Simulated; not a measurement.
**InSe: response to strain**

Aim: deform InSe (zz strain of +1 %) and compute stress, forces and field gradients with LAPW, PAW and all-electron datasets made for the crystal.

Computed with an electronic-structure code (DFT PBE, scalar-relativistic, unless a step's input says otherwise).

## (1) The starting structure

The structure is monoclinic, space group C2/m (No. 12). Conventional cell: a = 11.736 Å, b = 4.110 Å, c = 4.610 Å, α = 90.00°, β = 110.30°, γ = 90.00°. In (site symmetry m) is surrounded by 3 Se at 2.58 to 2.78 Å and 1 In at 2.74 Å. Se (site symmetry m) is surrounded by 3 In at 2.58 to 2.78 Å.

As a file:

```
CELL_PARAMETERS angstrom
5.86790 -2.05500 0.00000
5.86790 2.05500 0.00000
-1.59942 0.00000 4.32366
ATOMIC_POSITIONS crystal
In 0.88400 0.88400 0.00500
In 0.11600 0.11600 0.99500
Se 0.66000 0.66000 0.64200
Se 0.34000 0.34000 0.35800
```

Atoms are numbered in the order of the input: In1, In2, Se3, Se4.

## (2) The deformed structure

Space group C2/m before, C2/m after.

## (3) Full-potential LAPW

Contents of input.yaml:

```yaml
crystal:
  lattice:
    - [5.8679026766, -2.055, 0.0]
    - [5.8679026766, 2.055, 0.0]
    - [-1.5994156962, 0.0, 4.3668929705]
  atoms:
    - { symbol: In, position: [0.884, 0.884, 0.005] }
    - { symbol: In, position: [0.116, 0.116, 0.995] }
    - { symbol: Se, position: [0.66, 0.66, 0.642] }
    - { symbol: Se, position: [0.34, 0.34, 0.358] }
kpoints:
  mp_grid: { grid: [7, 7, 6] }
  band_path:
    path:
      - [0.0, 0.0, 0.0]
      - [-0.2847749736, 0.2847749736, 0.0]
      - [-0.7152250264, -0.2847749736, 0.0]
      - [-0.5, -0.5, 0.0]
      - [0.0, 0.0, 0.0]
      - [-0.5, -0.5, 0.5]
      - [-0.7454055669, -0.2545944331, 0.5]
      - [-0.2545944331, 0.2545944331, 0.5]
      - [0.0, 0.0, 0.5]
    npoints: 5
scf:
  occupations: { method: fermi_dirac, width: 0.02 }
hamiltonian:
  xc: pbe
  pseudopotentials: { kind: all_electron, lapw: { basis_error: 0.0005 } }
output:
  forces: true
  stress: true
  eigenvalues: true
```

Launch:

```console
> dft run input.yaml --threads 1 --pin off --max-ram 4096MiB --backend cpu --events-out ev --progress --plain --runs-dir out
```

What it wrote (excerpt; [...] marks lines left out):

```text
LAPW: plane waves up to 8.988 Å⁻¹, error target 5.0e-4 eV per atom; small_component_spin mean_spin; Se in spheres of 1.249 Å, 24 of its electrons in bands, Dirac shells []; In in spheres of 1.341 Å, 21 of its electrons in bands, Dirac shells []
[...]
Pseudopotentials: kind: all_electron
Pseudopotential: In, LAPW, valence charge 21, Koelling and Harmon's equation, gaussian nucleus
Pseudopotential: Se, LAPW, valence charge 24, Koelling and Harmon's equation, gaussian nucleus
Functional definition: PBE
[...]
Crystal: 4 atoms, lattice volume = 105.317 Å³
Basis set: ecut = 307.7637294322276 eV, 1287 PW (Γ), FFT grids on a1−a2, a2, a3, exchange–correlation at level 2
Bands: 54, of which v1, the nominal top of the filled ones, is band 45 counted from 1 (44 counted from 0)
Symmetry: 4 space group operations
Space group: C2/m (ITA 12), of the structure as read, at distance tolerance 4.7e-5 Å
k-points: 88 of 294
[...]
SCF iter   1: F=—  HF=-452345.548158 eV  |F-HF|=—  |Δ(HF+E_count)|=         —  Δρ=2.75e-2  dr2=1.59e0  ethr=1.77e-3  ⟨swp⟩=2.0  Hψ=29957  notcnv=0
[...]
the basis was enlarged: its passes take 760.2 KiB over the memory plan, 1 of 1 planned eigensolver slots
[...]
SCF iter   9: F=-452345.057048 eV  HF=-452345.057048 eV  |F-HF|=1.13e-8  |Δ(HF+E_count)|=   3.26e-7  Δρ=5.31e-6  dr2=4.06e-8  ethr=3.51e-10  ⟨swp⟩=3.0  Hψ=14399  notcnv=0
[...]
NSCF: frozen V_eff on 41 k-points
SCF converged after 9 iterations
Free energy (F): -452345.057048 eV
[...]
E sigma→0 (E₀):  -452345.057048 eV
Fermi energy:    10.722638 eV
[...]
--- Forces (eV/Å), atoms counted from 1 ---
  atom   1  In    -0.21875220     0.00000000     0.52921155
  atom   2  In     0.21875220     0.00000000    -0.52921155
  atom   3  Se    -0.71930004     0.00000000    -0.04344802
  atom   4  Se     0.71930004     0.00000000     0.04344802
[...]
--- Stress (GPa, compression-positive) ---
        4.809367       0.000000       2.092403
        0.000000       0.926317       0.000000
        2.092403       0.000000       1.413672
  P = ⅓ Tr σ = 2.3831 GPa (23.831 kbar)
--- Band table (eV; the first three rows and the last of 88) ---
[...]
```

It took 2.3 min on 1 thread of Arm Neoverse V2, shared host; peak memory 1.1 GiB.

In short: pressure 2.38 GPa; gap 0.92 eV; largest force 0.721 eV/Å.

## (4) PAW with frozen cores

Contents of input.yaml:

```yaml
crystal:
  lattice:
    - [5.8679026766, -2.055, 0.0]
    - [5.8679026766, 2.055, 0.0]
    - [-1.5994156962, 0.0, 4.3668929705]
  atoms:
    - { symbol: In, position: [0.884, 0.884, 0.005] }
    - { symbol: In, position: [0.116, 0.116, 0.995] }
    - { symbol: Se, position: [0.66, 0.66, 0.642] }
    - { symbol: Se, position: [0.34, 0.34, 0.358] }
kpoints:
  mp_grid: { grid: [7, 7, 6] }
scf:
  occupations: { method: fermi_dirac, width: 0.02 }
hamiltonian:
  xc: pbe
  pseudopotentials: { kind: paw }
output:
  forces: true
  stress: true
  eigenvalues: true
  efg: { contact_densities: true }
```

Launch:

```console
> dft run input.yaml --threads 1 --pin off --max-ram 4096MiB --backend cpu --events-out ev --progress --plain --runs-dir out
```

What it wrote (excerpt; [...] marks lines left out):

```text
In: output.efg is read without spin–orbit coupling, which moves field gradients at and beside such atoms by some per cent and up to a factor of two; PAW files take it under magnetization.noncollinear and magnetization.spin_orbit
[...]
Pseudopotentials: kind: paw
Pseudopotential: In, paw, valence charge 13, recommended cutoff 420 eV (normal)
Pseudopotential: Se, paw, valence charge 16, recommended cutoff 420 eV (normal)
Functional definition: PBE
[...]
Crystal: 4 atoms, lattice volume = 105.317 Å³
Basis set: ecut = 420 eV, 2059 PW (Γ), exchange–correlation on 90×90×64 points (8 copies of the dense FFT grid, shifted against one another)
Bands: 35, of which v1, the nominal top of the filled ones, is band 29 counted from 1 (28 counted from 0)
Symmetry: 4 space group operations
Space group: C2/m (ITA 12), of the structure as read, at distance tolerance 4.7e-5 Å
k-points: 88 of 294
[...]
--- Stress (GPa, compression-positive) ---
        4.802364       0.000000       2.092645
        0.000000       0.920085       0.000000
        2.092643       0.000000       1.407794
  P = ⅓ Tr σ = 2.3767 GPa (23.767 kbar)
--- PAW observables at the nuclei: V_zz in 10²¹ V/m², potentials from the cell's mean, atoms counted from 1 ---
  atom   1  In V_zz =   -18.307693   η = 0.0750   by run symmetry: allowed
            electrostatic potential = -7937.392510 V   contact ρ = 1133028.217353 e/Å³
  atom   2  In V_zz =   -18.307693   η = 0.0750   by run symmetry: allowed
            electrostatic potential = -7937.392510 V   contact ρ = 1133028.217353 e/Å³
  atom   3  Se V_zz =    +7.684854   η = 0.2382   by run symmetry: allowed
            electrostatic potential = -4711.514290 V   contact ρ = 262887.062034 e/Å³
  atom   4  Se V_zz =    +7.684854   η = 0.2382   by run symmetry: allowed
            electrostatic potential = -4711.514290 V   contact ρ = 262887.062034 e/Å³
--- Band table (eV; the first three rows and the last of 88) ---
[...]
```

Wall time 17 s (1 thread of Arm Neoverse V2, shared host); peak memory 0.57 GiB.

This run gives: pressure 2.38 GPa; gap on the k mesh 0.95 eV; largest force 0.720 eV/Å; Vzz In1 -18.31 (η = 0.07), Se3 7.68 (η = 0.24) (10²¹ V/m²).

## (5) All-electron PAW on datasets made for the crystal

Edit input.yaml of step 4 so:

```diff
@@ -16,3 +16,3 @@
   xc: pbe
-  pseudopotentials: { kind: paw }
+  pseudopotentials: { kind: all_electron, datasets: crystal }
 output:
```

Launch:

```console
> dft run input.yaml --threads 1 --pin off --max-ram 4096MiB --backend cpu --events-out ev --progress --plain --runs-dir out
```

What it wrote:

```text
hamiltonian.pseudopotentials.datasets: crystal makes datasets for this crystal and solves the spheres of its atoms anew in each pass: cutoff 240.0 eV, the density's 960.0 eV; for an error of 0.50 meV an atom under PBE, 2.0 meV for the cell; an energy difference from a run of another recipe may be off by several times the error for the cell, under r2SCAN by more, where some 0.1 meV an atom stays at smaller errors; Se in spheres of 1.217 Å, 6 of its electrons in bands, 10 on its site; In in spheres of 1.365 Å, 13 of its electrons in bands, 8 on its site; only band paths and densities of states list, in semicore columns, the levels of the semicore shells that are solved separately: 3d of Se, 4s of In, 4p of In
In: output.efg is read without spin–orbit coupling, which moves field gradients at and beside such atoms by some per cent and up to a factor of two; PAW files take it under magnetization.noncollinear and magnetization.spin_orbit
Engine: dft
Pseudopotentials: kind: all_electron
Pseudopotential: In, paw, valence charge 21, recommended cutoff 240 eV (normal), Koelling and Harmon's equation, gaussian nucleus
Pseudopotential: Se, paw, valence charge 16, recommended cutoff 240 eV (normal), Koelling and Harmon's equation, gaussian nucleus
Functional definition: PBE
  parameter kappa = 0.804
  parameter beta = 0.06672455060314922
  exchange = pbe_x(kappa = kappa, mu = beta*pi^2/3)
  correlation = pbe_c(beta = beta)
Crystal: 4 atoms, lattice volume = 105.317 Å³
Basis set: ecut = 240 eV, 881 PW (Γ), exchange–correlation on 64×64×48 points (8 copies of the dense FFT grid, shifted against one another)
Bands: 23, of which v1, the nominal top of the filled ones, is band 19 counted from 1 (18 counted from 0)
Symmetry: 4 space group operations
Space group: C2/m (ITA 12), of the structure as read, at distance tolerance 4.7e-5 Å
k-points: 88 of 294
Non-local potential: In, projectors of the file, l = 0: 1, l = 1: 1, l = 2: 2
Non-local potential: Se, projectors of the file, l = 0: 1, l = 1: 1
PAW form: soft (Blöchl's): semilocal exchange-correlation on the pseudo side does not see the compensation charge
PAW one-centre angular grid: In, 590 points (default); XC on its mesh's 1865 points in the sphere
PAW one-centre angular grid: Se, 110 points (default); XC on its mesh's 1863 points in the sphere
Initial density: superposition of atomic densities (neutral atoms: chi_scale 0, normalization atom)
Initial wavefunctions: pseudopotential atomic-orbital guess
Functional: x = pbe(κ = 0.804, μ = 0.2195149727645171), c = pbe(β = 0.06672455060314922)
iter 1 solved again at ethr=4.74e-3 eV; its pass at ethr=1.00e-1 eV (dr2=1.80e0 eV) is discarded
SCF iter   1: F=—  HF=-452345.502894 eV  |F-HF|=—  |Δ(HF+E_count)|=         —  Δρ=2.96e-2  dr2=1.75e0  ethr=4.74e-3  ⟨swp⟩=3.2  Hψ=9983  notcnv=0
preconditioner: auto → Resta (q_TF=auto, 2.302 Å⁻¹)  ε∞=4.1  [insulator: Δε(μ)=1.205 eV  Ē_g=12.761 eV  σ=0.020 eV  W_gap=1.00  n_scr=28 (ndim 8)  ℏωp=22.3 eV  f_vac=0.000  D(μ)=0.00/eV (n_scr^D=0)  ε∞_Penn≈4.1]
SCF iter   2: F=—  HF=-452345.093835 eV  |F-HF|=—  |Δ(HF+E_count)|=   4.09e-1  Δρ=1.45e-2  dr2=2.96e-1  ethr=4.61e-3  ⟨swp⟩=3.1  Hψ=4453  notcnv=0
iter 3 solved again at ethr=5.52e-5 eV; its pass at ethr=7.78e-4 eV (dr2=2.10e-2 eV) is discarded
SCF iter   3: F=—  HF=-452345.051475 eV  |F-HF|=—  |Δ(HF+E_count)|=   4.24e-2  Δρ=4.79e-3  dr2=2.12e-2  ethr=5.52e-5  ⟨swp⟩=2.5  Hψ=9529  notcnv=0  defer=7
SCF iter   4: F=—  HF=-452345.053891 eV  |F-HF|=—  |Δ(HF+E_count)|=   2.42e-3  Δρ=1.24e-3  dr2=1.42e-3  ethr=5.52e-5  ⟨swp⟩=3.3  Hψ=5066  notcnv=0  defer=15
SCF iter   5: F=—  HF=-452345.057488 eV  |F-HF|=—  |Δ(HF+E_count)|=   3.60e-3  Δρ=4.03e-4  dr2=1.67e-4  ethr=3.74e-6  ⟨swp⟩=3.1  Hψ=5200  notcnv=0  defer=4
SCF iter   6: F=—  HF=-452345.057642 eV  |F-HF|=—  |Δ(HF+E_count)|=   1.53e-4  Δρ=1.78e-4  dr2=3.73e-5  ethr=4.41e-7  ⟨swp⟩=3.0  Hψ=4805  notcnv=0  defer=2
SCF iter   7: F=—  HF=-452345.057680 eV  |F-HF|=—  |Δ(HF+E_count)|=   3.85e-5  Δρ=3.12e-5  dr2=1.44e-6  ethr=9.83e-8  ⟨swp⟩=3.0  Hψ=4433  notcnv=0  defer=1
SCF iter   8: F=—  HF=-452345.057682 eV  |F-HF|=—  |Δ(HF+E_count)|=   2.21e-6  Δρ=1.27e-5  dr2=1.95e-7  ethr=3.78e-9  ⟨swp⟩=3.0  Hψ=4419  notcnv=0  defer=2
SCF iter   9: F=-452345.057682 eV  HF=-452345.057683 eV  |F-HF|=1.31e-8  |Δ(HF+E_count)|=   1.42e-7  Δρ=4.32e-6  dr2=2.18e-8  ethr=5.14e-10  ⟨swp⟩=3.0  Hψ=5165  notcnv=0  defer=2
SCF 1 converged in 9 iterations: F = -452345.057681 eV  dr2 = 2.18e-8
  Residual-converged pass: ⟨swp⟩=3.2  Hψ=4226  notcnv=0  max |occ|·‖R‖ = 6.6e-6 eV (tolerance 6.7e-6 eV)  dr2=2.21e-8  dr2_onsite=1.35e-8  max |Δocc| = 8.9e-16
SCF converged after 9 iterations
Free energy (F): -452345.057681 eV
Harris-Foulkes:  -452345.057681 eV  (|F-HF|=1.31e-8)
Internal energy: -452345.057681 eV  (E = F + TS)
E sigma→0 (E₀):  -452345.057681 eV
Past the cutoff: the bands carry plane waves up to 1.75 times it, of which those up to 1.5 times it add -0.000404 eV an atom, each by itself; the spheres take 0.000505 eV an atom off the energy for waves past 1.75 times it
By the cutoff:   a pressure is off by up to 0.008 GPa (1.2 times the spheres' own share and the shells' term, over an atom's volume, and 0.004 GPa: a bound that held against runs at twice the plane waves)
Past the cutoffs: a stress includes 0.0035 GPa for waves and charges beyond them, in addition to the slope of what the spheres take
In the spheres:  the bands' charges fall short by 2.2e-6 e at most (sound up to 1e-3), those of shells solved beside the bands by 4.9e-8 e (sound up to 5e-4)
Fermi energy:    10.722659 eV
--- Per-component energies (eV) ---
  The terms above E_closure are by the made datasets' own strengths, without shells solved beside the bands.
--- Forces (eV/Å), atoms counted from 1 ---
  atom   1  In    -0.21876025     0.00000000     0.52919902
  atom   2  In     0.21876025     0.00000000    -0.52919902
  atom   3  Se    -0.71931932     0.00000000    -0.04357996
  atom   4  Se     0.71931932     0.00000000     0.04357996
  max |Σ_I F_I| component: 1.11e-16 eV/Å
--- Stress (GPa, compression-positive) ---
        4.809308       0.000000       2.092447
        0.000000       0.925117       0.000000
        2.092447       0.000000       1.412586
  P = ⅓ Tr σ = 2.3823 GPa (23.823 kbar)
  It holds what live shells' own plane waves past their cutoff add
--- PAW observables at the nuclei: V_zz in 10²¹ V/m², potentials from the cell's mean, atoms counted from 1 ---
  atom   1  In V_zz =   -18.299077   η = 0.0744   by run symmetry: allowed
            electrostatic potential = -7937.287438 V   contact ρ = 1132969.328663 e/Å³
  atom   2  In V_zz =   -18.299077   η = 0.0744   by run symmetry: allowed
            electrostatic potential = -7937.287438 V   contact ρ = 1132969.328663 e/Å³
  atom   3  Se V_zz =    +7.739922   η = 0.2409   by run symmetry: allowed
            electrostatic potential = -4711.481823 V   contact ρ = 262957.511810 e/Å³
  atom   4  Se V_zz =    +7.739922   η = 0.2409   by run symmetry: allowed
            electrostatic potential = -4711.481823 V   contact ρ = 262957.511810 e/Å³
--- Band table (eV; the first three rows and the last of 88) ---
  k-point 0: bands = ["-4.4281", "-4.4032", "-4.1039", "-4.0783", "-4.0373", "-4.0332", "-4.0111", "-3.9295", "-3.9211", "-3.7694", "-3.1331", "-1.1906", "5.5947", "6.2142", "6.3213", "7.5097", "8.0527", "8.4917", "9.1743", "13.0214"]
  k-point 1: bands = ["-4.4320", "-4.4041", "-4.1046", "-4.0722", "-4.0374", "-4.0363", "-4.0124", "-3.9241", "-3.9206", "-3.7691", "-3.0063", "-1.3179", "5.0165", "5.9180", "6.5214", "8.0078", "8.1629", "9.1781", "9.2264", "12.6795"]
  k-point 2: bands = ["-4.4372", "-4.4067", "-4.1062", "-4.0628", "-4.0417", "-4.0357", "-4.0155", "-3.9198", "-3.9154", "-3.7677", "-2.6570", "-1.6679", "4.2992", "5.3569", "7.2715", "8.4589", "8.8412", "9.2473", "9.8009", "11.8521"]
  k-point 87: bands = ["-4.4860", "-4.2241", "-4.2148", "-4.1610", "-4.0888", "-4.0113", "-4.0069", "-3.9716", "-3.8494", "-3.7464", "-2.3465", "-1.6905", "4.0279", "4.9532", "7.3259", "7.7728", "8.9843", "9.0633", "9.9893", "12.1680"]
```

Wall time 20 s (1 thread of Arm Neoverse V2, shared host); peak memory 0.8 GiB.

Read from it: pressure 2.38 GPa; gap on the k mesh 0.96 eV; largest force 0.721 eV/Å; Vzz In1 -18.30 (η = 0.07), Se3 7.74 (η = 0.24) (10²¹ V/m²).

## (6) Stress and forces compared

Stress (GPa, compression positive):

```
          method    xx    yy    zz    yz    xz    xy
            LAPW  4.81  0.93  1.41  0.00  2.09  0.00
             PAW  4.80  0.92  1.41  0.00  2.09  0.00
crystal datasets  4.81  0.93  1.41  0.00  2.09  0.00
```

Forces (eV/Å):

```
atom  LAPW x  LAPW y  LAPW z   PAW x  PAW y   PAW z  crystal datasets x  crystal datasets y  crystal datasets z
 In1  -0.219   0.000   0.529  -0.219  0.000   0.529              -0.219               0.000               0.529
 In2   0.219   0.000  -0.529   0.219  0.000  -0.529               0.219               0.000              -0.529
 Se3  -0.719   0.000  -0.043  -0.719  0.000  -0.043              -0.719               0.000              -0.044
 Se4   0.719   0.000   0.043   0.719  0.000   0.043               0.719               0.000               0.044
```

```
          method  pressure (GPa)  gap on the k mesh (eV)  largest force (eV/Å)  Vzz In1 (10²¹ V/m²)  Vzz Se3 (10²¹ V/m²)  SCF cycles, all passes
            LAPW            2.38                    0.96                 0.721                    –                    –                       9
             PAW            2.38                    0.95                 0.720               -18.31                 7.68                       6
crystal datasets            2.38                    0.96                 0.721               -18.30                 7.74                       9
```

## (7) Outcome

| quantity | value |
| --- | --- |
| pressure | LAPW 2.38, PAW 2.38, crystal datasets 2.38 GPa |
| largest shear or deviatoric stress (LAPW) | 2.43 GPa |

In words: The largest part of the stress beyond the pressure is 2.43 GPa in size, in the xx component; the atoms are carried along and not relaxed. No run of the undeformed cell stands beside it, so the pressure holds what the given cell had before the change. PAW: stress within 0.01 GPa of LAPW, forces within 1 meV/Å. Crystal datasets: stress within 0.01 GPa of LAPW, forces within 1 meV/Å.
